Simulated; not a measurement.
# Zr: response to strain, part 2 of 2

Aim: deform Zr (equal xx and yy strain of -1 %) and compute stress, forces and field gradients with LAPW, PAW and all-electron datasets made for the crystal.

DFT PBE; a database cell (COD). «Crystal datasets» are all-electron PAW datasets made for this crystal.

### 5 All-electron PAW on datasets made for the crystal

The input, input.yaml:

```yaml
crystal:
  lattice:
    - [3.1996782403, 0.0, 0.0]
    - [-1.5998391201, 2.7710026399, 0.0]
    - [0.0, 0.0, 5.147]
  atoms:
    - { symbol: Zr, position: [0.3333333333, 0.6666666667, 0.25] }
    - { symbol: Zr, position: [0.6666666667, 0.3333333333, 0.75] }
kpoints:
  mp_grid: { grid: [13, 13, 7] }
scf:
  occupations: { method: fermi_dirac, width: 0.08 }
hamiltonian:
  xc: pbe
  pseudopotentials: { kind: all_electron, datasets: crystal }
output:
  forces: true
  stress: true
  eigenvalues: true
  efg: { contact_densities: true }
```

On the command line:

```console
$ dft run input.yaml --threads 1 --pin off --max-ram 3072MiB --backend cpu --events-out ev --progress --plain --runs-dir out
```

Log:

```text
hamiltonian.pseudopotentials.datasets: crystal makes datasets for this crystal and solves the spheres of its atoms anew in each pass: cutoff 240.0 eV, the density's 960.0 eV; for an error of 0.50 meV an atom under PBE, 1.0 meV for the cell; an energy difference from a run of another recipe may be off by several times the error for the cell, under r2SCAN by more, where some 0.1 meV an atom stays at smaller errors; Zr in spheres of 1.376 Å, 12 of its electrons in bands
band count auto-derived: 21 (N_el = 24.0; filled up to band 12; 16 by the electrons, moments and atoms)
Zr: output.efg is read without spin–orbit coupling, which moves field gradients at and beside such atoms by some per cent and up to a factor of two; PAW files take it under magnetization.noncollinear and magnetization.spin_orbit
Engine: dft
Pseudopotentials: kind: all_electron
Pseudopotential: Zr, paw, valence charge 12, recommended cutoff 240 eV (normal), Koelling and Harmon's equation, gaussian nucleus
Functional definition: PBE
  parameter kappa = 0.804
  parameter beta = 0.06672455060314922
  exchange = pbe_x(kappa = kappa, mu = beta*pi^2/3)
  correlation = pbe_c(beta = beta)
Crystal: 2 atoms, lattice volume = 45.635 Å³
Basis set: ecut = 240 eV, 379 PW (Γ), exchange–correlation on 36×36×54 points (8 copies of the dense FFT grid, shifted against one another)
Bands: 21, of which v1, the nominal top of the filled ones, is band 12 counted from 1 (11 counted from 0)
Symmetry: 24 space group operations
Space group: P63/mmc (ITA 194), of the structure as read, at distance tolerance 3.6e-5 Å
k-points: 84 of 1183
Non-local potential: Zr, projectors of the file, l = 0: 2, l = 1: 2, l = 2: 2
PAW form: soft (Blöchl's): semilocal exchange-correlation on the pseudo side does not see the compensation charge
PAW one-centre angular grid: Zr, 590 points (default); XC on its mesh's 1891 points in the sphere
Initial density: superposition of atomic densities (neutral atoms: chi_scale 0, normalization atom)
Initial wavefunctions: pseudopotential atomic-orbital guess
Functional: x = pbe(κ = 0.804, μ = 0.2195149727645171), c = pbe(β = 0.06672455060314922)
iter 1 solved again at ethr=2.37e-3 eV; its pass at ethr=1.00e-1 eV (dr2=5.69e-1 eV) is discarded
SCF iter   1: F=—  HF=-195854.426460 eV  |F-HF|=—  |Δ(HF+E_count)|=         —  Δρ=3.14e-2  dr2=5.77e-1  ethr=2.37e-3  ⟨swp⟩=2.5  Hψ=9375  notcnv=0
preconditioner: auto → Kerker (q_TF=auto, 2.451 Å⁻¹)  [metal: Δε(μ)=0.022 eV  Ē_g=5.940 eV  σ=0.080 eV  W_gap=0.07  n_scr=10 (ndim 8)  ℏωp=15.5 eV  f_vac=0.000  D(μ)=1.87/eV (n_scr^D=22)]
SCF iter   2: F=—  HF=-195854.288145 eV  |F-HF|=—  |Δ(HF+E_count)|=   1.38e-1  Δρ=1.91e-2  dr2=2.15e-1  ethr=2.37e-3  ⟨swp⟩=2.0  Hψ=3528  notcnv=0
iter 3 solved again at ethr=1.68e-5 eV; its pass at ethr=8.98e-4 eV (dr2=4.03e-3 eV) is discarded
SCF iter   3: F=—  HF=-195854.231401 eV  |F-HF|=—  |Δ(HF+E_count)|=   5.67e-2  Δρ=3.81e-3  dr2=4.06e-3  ethr=1.68e-5  ⟨swp⟩=2.0  Hψ=8308  notcnv=0
SCF iter   4: F=—  HF=-195854.235235 eV  |F-HF|=—  |Δ(HF+E_count)|=   3.83e-3  Δρ=9.94e-4  dr2=3.61e-4  ethr=1.68e-5  ⟨swp⟩=2.0  Hψ=2865  notcnv=0
SCF iter   5: F=—  HF=-195854.236214 eV  |F-HF|=—  |Δ(HF+E_count)|=   9.79e-4  Δρ=2.66e-4  dr2=2.15e-5  ethr=1.50e-6  ⟨swp⟩=2.2  Hψ=4059  notcnv=0  defer=1
SCF iter   6: F=—  HF=-195854.236223 eV  |F-HF|=—  |Δ(HF+E_count)|=   9.12e-6  Δρ=8.09e-5  dr2=2.28e-6  ethr=8.98e-8  ⟨swp⟩=2.7  Hψ=2970  notcnv=0
SCF iter   7: F=-195854.236224 eV  HF=-195854.236224 eV  |F-HF|=3.17e-9  |Δ(HF+E_count)|=   5.93e-7  Δρ=6.99e-6  dr2=1.42e-8  ethr=9.48e-9  ⟨swp⟩=2.9  Hψ=3026  notcnv=0
SCF 1 converged in 7 iterations: F = -195854.236222 eV  dr2 = 1.42e-8
  Residual-converged pass: ⟨swp⟩=4.0  Hψ=4137  notcnv=0  max |occ|·‖R‖ = 5.2e-6 eV (tolerance 5.3e-6 eV)  dr2=1.47e-8  dr2_onsite=6.03e-9  max |Δocc| = 4.8e-9
SCF converged after 7 iterations
Free energy (F): -195854.236222 eV
Harris-Foulkes:  -195854.236222 eV  (|F-HF|=3.17e-9)
Internal energy: -195854.191732 eV  (E = F + TS)
E sigma→0 (E₀):  -195854.213977 eV
Entropy (-TS):   -0.044490 eV (-22.245 meV/atom)
Past the cutoff: the bands carry plane waves up to 1.75 times it, of which those up to 1.5 times it add -0.000308 eV an atom, each by itself; the spheres take 0.000179 eV an atom off the energy for waves past 1.75 times it
By the cutoff:   a pressure is off by up to 0.006 GPa (1.2 times the spheres' own share and the shells' term, over an atom's volume, and 0.004 GPa: a bound that held against runs at twice the plane waves)
Past the cutoffs: a stress includes 0.0008 GPa for waves and charges beyond them, in addition to the slope of what the spheres take
In the spheres:  the bands' charges fall short by 8.2e-7 e at most (sound up to 1e-3)
Fermi energy:    16.124042 eV
--- Per-component energies (eV) ---
  The terms above E_closure are by the made datasets' own strengths, without shells solved beside the bands.
--- Forces (eV/Å), atoms counted from 1 ---
  atom   1  Zr     0.00000000    -0.00000000     0.00000000
  atom   2  Zr    -0.00000000     0.00000000     0.00000000
  max |Σ_I F_I| component: 0.00e0 eV/Å
--- Stress (GPa, compression-positive) ---
        2.469277       0.000000       0.000000
        0.000000       2.469277       0.000000
        0.000000       0.000000       2.381934
  P = ⅓ Tr σ = 2.4402 GPa (24.402 kbar)
--- PAW observables at the nuclei: V_zz in 10²¹ V/m², potentials from the cell's mean, atoms counted from 1 ---
  atom   1  Zr V_zz =    +3.854369   η = 0.0000   by run symmetry: allowed
            electrostatic potential = -5928.677514 V   contact ρ = 490605.092415 e/Å³
  atom   2  Zr V_zz =    +3.854369   η = 0.0000   by run symmetry: allowed
            electrostatic potential = -5928.677514 V   contact ρ = 490605.092415 e/Å³
--- Band table (eV; the first three rows and the last of 84) ---
  k-point 0: bands = ["-32.6406", "-32.4783", "-11.1952", "-10.2727", "-10.2727", "-10.1414", "-10.1300", "-10.1300", "10.4548", "13.0512", "17.0195", "17.0195", "17.0746", "17.3080", "17.7089", "17.7089", "18.3856", "18.3856", "20.6811"]
  k-point 1: bands = ["-32.6327", "-32.4865", "-11.1464", "-10.2658", "-10.2658", "-10.1974", "-10.1371", "-10.1371", "10.6266", "13.0395", "16.9409", "16.9409", "16.9439", "16.9980", "17.5862", "17.5862", "18.6345", "18.6345", "20.7240"]
  k-point 2: bands = ["-32.6105", "-32.5093", "-11.0079", "-10.3519", "-10.2461", "-10.2461", "-10.1571", "-10.1571", "11.1103", "12.9162", "16.4112", "16.6134", "16.8475", "16.8475", "17.3120", "17.3120", "19.2075", "19.2075", "20.7092"]
  k-point 83: bands = ["-32.4548", "-32.4513", "-10.9627", "-10.9557", "-10.7374", "-10.6691", "-10.3292", "-10.3124", "14.4013", "14.4838", "15.0538", "15.0645", "16.0650", "16.1782", "17.9821", "18.4544", "20.6257", "20.8322", "23.9059"]
```

Run time: 12 s. Hardware: 1 thread of AMD EPYC 7B13 (Zen 3), shared host; peak memory 0.45 GiB.

In short: pressure 2.44 GPa; no gap; Vzz Zr1 3.85 (η = 0.00) (10²¹ V/m²).

### 6 Side by side

Stress (GPa, compression positive):

```
          method    xx    yy    zz    yz    xz    xy
            LAPW  2.47  2.47  2.38  0.00  0.00  0.00
             PAW  2.44  2.44  2.36  0.00  0.00  0.00
crystal datasets  2.47  2.47  2.38  0.00  0.00  0.00
```

| method | pressure (GPa) | Vzz Zr1 (10²¹ V/m²) | SCF cycles, all passes |
| --- | --- | --- | --- |
| LAPW | 2.44 | – | 8 |
| PAW | 2.42 | 3.86 | 6 |
| crystal datasets | 2.44 | 3.85 | 7 |

### 7 Outcome

This closing draws on all 2 parts.

```
                                 quantity                                           value
                                 pressure  LAPW 2.44, PAW 2.42, crystal datasets 2.44 GPa
largest shear or deviatoric stress (LAPW)                                        0.06 GPa
```

The largest part of the stress beyond the pressure is 0.06 GPa in size, in the zz component; the atoms are carried along and not relaxed. No run of the undeformed cell stands beside it, so the pressure holds what the given cell had before the change. PAW: stress within 0.03 GPa of LAPW. Crystal datasets: stress within 0.01 GPa of LAPW.
